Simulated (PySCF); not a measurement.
# TPSSh/aug-cc-pVDZ run of C2H5ClSi (SMILES ClC1C[SiH2]1)

What is the vertical singlet–triplet gap of C2H5ClSi at TPSSh/aug-cc-pVDZ? Input form: a Python script.

The calculation is run with PySCF 2.14.0.

## 1. Starting point

The species is C2H5ClSi (9 atoms), meant as a singlet with charge 0. SMILES: `ClC1C[SiH2]1`. The shape is that of a PBE0-D4/def2-TZVP optimisation.

Bond lengths: Cl1–C2 1.761 Å, C2–C3 1.532 Å, C2–Si4 1.855 Å, C3–Si4 1.853 Å, C2–H5 1.084 Å, C3–H6 1.086 Å, C3–H7 1.085 Å, Si4–H8 1.475 Å, Si4–H9 1.478 Å. Some angles: Cl1–C2–C3 117.2°, Cl1–C2–Si4 122.4°, C3–C2–Si4 65.5°, C2–C3–Si4 65.7°, C2–Si4–C3 48.8°, Cl1–C2–H5 110.3°, C3–C2–H5 115.4°, Si4–C2–H5 119.3°, C2–C3–H6 115.0°, C2–C3–H7 116.2°.

## 2. A single-point energy at TPSSh/aug-cc-pVDZ

input.py

```python
from pyscf import gto, dft

mol = gto.M(
    atom='''
Cl    -0.610200    -0.416600    -2.254300
C     -0.442600     0.373500    -0.689900
C      0.930400     0.305100    -0.014300
Si    -0.417500    -0.575100     0.903900
H     -0.899600     1.356600    -0.714500
H      1.659300    -0.322300    -0.518200
H      1.345700     1.248900     0.324100
H     -0.452800    -2.048100     0.838700
H     -1.023900     0.031800     2.107300
''',
    charge=0,
    verbose=4,
    max_memory=1860,
    spin=0,
    basis='aug-cc-pvdz',
)

myscf = dft.RKS(mol, xc='tpssh')
myscf.conv_tol = 1e-10
myscf.grids.level = 1
myscf.kernel()
if not myscf.converged:
    myscf = myscf.newton().run(myscf.mo_coeff, myscf.mo_occ)

energy = myscf.e_tot
print(f'total energy: {energy:.8f} hartree')
```

On the command line:

```
$ OMP_NUM_THREADS=1 python input.py
```

What it wrote:

```text
PySCF version 2.14.0

[INPUT] num. atoms = 9
[INPUT] num. electrons = 48
[INPUT] charge = 0
[INPUT] spin (= nelec alpha-beta = 2S) = 0
[INPUT] symmetry False subgroup None
[INPUT] Mole.unit = angstrom
[INPUT] Symbol           X                Y                Z      unit          X                Y                Z       unit  Magmom
[INPUT]  1 Cl    -0.610200000000  -0.416600000000  -2.254300000000 AA   -1.153110881210  -0.787259903494  -4.260009602607 Bohr   0.0
[INPUT]  2 C     -0.442600000000   0.373500000000  -0.689900000000 AA   -0.836392782732   0.705812707525  -1.303722053337 Bohr   0.0
[INPUT]  3 C      0.930400000000   0.305100000000  -0.014300000000 AA    1.758201186295   0.576555440605  -0.027023083581 Bohr   0.0
[INPUT]  4 Si    -0.417500000000  -0.575100000000   0.903900000000 AA   -0.788960657006  -1.086781494237   1.708123443994 Bohr   0.0
[INPUT]  5 H     -0.899600000000   1.356600000000  -0.714500000000 AA   -1.699997621659   2.563602460585  -1.350209316002 Bohr   0.0
[INPUT]  6 H      1.659300000000  -0.322300000000  -0.518200000000 AA    3.135622558491  -0.609058729947  -0.979256077750 Bohr   0.0
[INPUT]  7 H      1.345700000000   1.248900000000   0.324100000000 AA    2.543004445827   2.360078956969   0.612460236972 Bohr   0.0
[INPUT]  8 H     -0.452800000000  -2.048100000000   0.838700000000 AA   -0.855667989203  -3.870348075722   1.584913300673 Bohr   0.0
[INPUT]  9 H     -1.023900000000   0.031800000000   2.107300000000 AA   -1.934890578942   0.060093290761   3.982219862296 Bohr   0.0

nuclear repulsion = 202.012907116075
number of shells = 57
number of NR pGTOs = 225
number of NR cGTOs = 145
basis = aug-cc-pvdz
ecp = {}

******** <class 'pyscf.dft.rks.RKS'> ********
method = RKS
initial guess = minao
damping factor = 0
level_shift factor = 0
DIIS = <class 'pyscf.scf.diis.CDIIS'>
diis_start_cycle = 1
diis_space = 8
diis_damp = 0
SCF conv_tol = 1e-10
SCF conv_tol_grad = None
SCF max_cycles = 50
direct_scf = True
direct_scf_tol = 1e-13
XC library pyscf.dft.libxc version 7.0.0
    S. Lehtola, C. Steigemann, M. J.T. Oliveira, and M. A.L. Marques.,  SoftwareX 7, 1–5 (2018)
XC functionals = tpssh
radial grids:
    Treutler-Ahlrichs [JCP 102, 346 (1995); DOI:10.1063/1.469408] (M4) radial grids

becke partition: Becke, JCP 88, 2547 (1988); DOI:10.1063/1.454033
pruning grids: <function nwchem_prune>
grids dens level: 1
symmetrized grids: False
atomic radii adjust function: <function treutler_atomic_radii_adjust>
small_rho_cutoff = 0
Set gradient conv threshold to 1e-05
Initial guess from minao.
tot grids = 35448
init E= -829.222679970996
  HOMO = -0.274977275968625  LUMO = -0.0671555679332072  gap/eV = 5.65512
cycle= 1 E= -828.884681092749  delta_E= 0.338  |g|= 0.344  |ddm|= 3.97
  HOMO = -0.200680805169076  LUMO = -0.0150007859433954  gap/eV = 5.05261
cycle= 2 E= -828.840720417607  delta_E= 0.044  |g|= 0.503  |ddm|= 1.26
  HOMO = -0.235656371895502  LUMO = -0.024796170131534  gap/eV = 5.73780
cycle= 3 E= -828.917703364276  delta_E= -0.077  |g|= 0.0758  |ddm|= 0.814
  HOMO = -0.234638174026575  LUMO = -0.0243035811859018  gap/eV = 5.72350
cycle= 4 E= -828.919195183256  delta_E= -0.00149  |g|= 0.0313  |ddm|= 0.142
  HOMO = -0.236093057037167  LUMO = -0.0254820593703995  gap/eV = 5.73102
cycle= 5 E= -828.919440555495  delta_E= -0.000245  |g|= 0.00833  |ddm|= 0.042
  HOMO = -0.235367324151414  LUMO = -0.0250128185343237  gap/eV = 5.72404
cycle= 6 E= -828.919459734021  delta_E= -1.92e-05  |g|= 0.00185  |ddm|= 0.0145
  HOMO = -0.235508596293226  LUMO = -0.0249672797358111  gap/eV = 5.72912
cycle= 7 E= -828.919460842621  delta_E= -1.11e-06  |g|= 0.000418  |ddm|= 0.00306
  HOMO = -0.235513479955547  LUMO = -0.0249808103584042  gap/eV = 5.72889
cycle= 8 E= -828.919460894831  delta_E= -5.22e-08  |g|= 7.86e-05  |ddm|= 0.000684
  HOMO = -0.235506488193327  LUMO = -0.0249788487961147  gap/eV = 5.72875
cycle= 9 E= -828.919460896857  delta_E= -2.03e-09  |g|= 1.12e-05  |ddm|= 0.000191
  HOMO = -0.235506959602416  LUMO = -0.0249792926528323  gap/eV = 5.72875
cycle= 10 E= -828.919460896895  delta_E= -3.8e-11  |g|= 3.79e-06  |ddm|= 2.57e-05
  HOMO = -0.235506888942  LUMO = -0.0249788793899999  gap/eV = 5.72876
Extra cycle  E= -828.919460896895  delta_E=    0  |g|= 3.58e-06  |ddm|= 1.22e-05
converged SCF energy = -828.919460896895
total energy: -828.91946090 hartree
```

It took 16 s on 1 thread of Arm Neoverse V2, shared host; peak memory 0.78 GiB.

## 3. The triplet at the same level

input.xyz

```xyz
9
C2H5ClSi
Cl    -0.610200    -0.416600    -2.254300
C     -0.442600     0.373500    -0.689900
C      0.930400     0.305100    -0.014300
Si    -0.417500    -0.575100     0.903900
H     -0.899600     1.356600    -0.714500
H      1.659300    -0.322300    -0.518200
H      1.345700     1.248900     0.324100
H     -0.452800    -2.048100     0.838700
H     -1.023900     0.031800     2.107300
```

run.py

```python
from pyscf import gto, dft

system = gto.M(
    atom='input.xyz',
    basis='aug-cc-pvdz',
    max_memory=1860,
    charge=0,
    verbose=3,
    spin=2,
)

ks = dft.UKS(system)
ks.xc = 'tpssh'
ks.grids.level = 1
ks.conv_tol = 1e-10
ks.kernel()
if not ks.converged:
    ks = ks.newton().run(ks.mo_coeff, ks.mo_occ)

energy = ks.e_tot
print('E = %.10f Eh' % energy)
```

On the command line:

```
$ OMP_NUM_THREADS=1 python run.py
```

What it wrote:

```text
WARN: HOMO -0.0671555679332059 >= LUMO -0.274977275968625

WARN: HOMO -0.069008443413642 >= LUMO -0.189532449619075

WARN: HOMO -0.0732124618969832 >= LUMO -0.208882252852415

WARN: HOMO -0.0770984938789403 >= LUMO -0.211841666806851

WARN: HOMO -0.08062654441816 >= LUMO -0.211289391419176

WARN: HOMO -0.0801716598981552 >= LUMO -0.208884894948451

WARN: HOMO -0.0809713671962626 >= LUMO -0.209600816080576

WARN: HOMO -0.0815279597819956 >= LUMO -0.209497840319539

WARN: HOMO -0.081654901446512 >= LUMO -0.209451562317354

WARN: HOMO -0.0817499455285606 >= LUMO -0.209681488944081

WARN: HOMO -0.0817406801871847 >= LUMO -0.209674977657567

WARN: HOMO -0.0817587955881689 >= LUMO -0.209702160470444

WARN: HOMO -0.081763341635734 >= LUMO -0.209711340798639

WARN: HOMO -0.0817639942016211 >= LUMO -0.209713785229741

WARN: HOMO -0.0817642914786587 >= LUMO -0.209712408420869

WARN: HOMO -0.0817632134446034 >= LUMO -0.209711629572285

WARN: HOMO -0.0817636135270776 >= LUMO -0.209712241290968

WARN: HOMO -0.0817636961162491 >= LUMO -0.209712545949658

converged SCF energy = -828.748336062366  <S^2> = 2.0067623  2S+1 = 3.0045048
E = -828.7483360624 Eh
```

It took 44 s on 1 thread of Arm Neoverse V2, shared host; peak memory 0.81 GiB.

## 4. What came out

Level: TPSSh/aug-cc-pVDZ.

```
                                        quantity          value
                           singlet: total energy  -828.91946 Eh
                          singlet: dipole moment         2.05 D
                            singlet: HOMO energy       -6.41 eV
                            singlet: LUMO energy       -0.68 eV
                          singlet: HOMO–LUMO gap        5.73 eV
                           triplet: total energy  -828.74834 Eh
                          triplet: dipole moment         2.06 D
     triplet: HOMO energy (highest over α and β)       -2.22 eV
                                   triplet: ⟨S²⟩          2.007
vertical energy of the triplet above the singlet       4.657 eV
```

What this shows: At this shape the triplet lies 4.66 eV (449 kJ/mol) above the singlet.
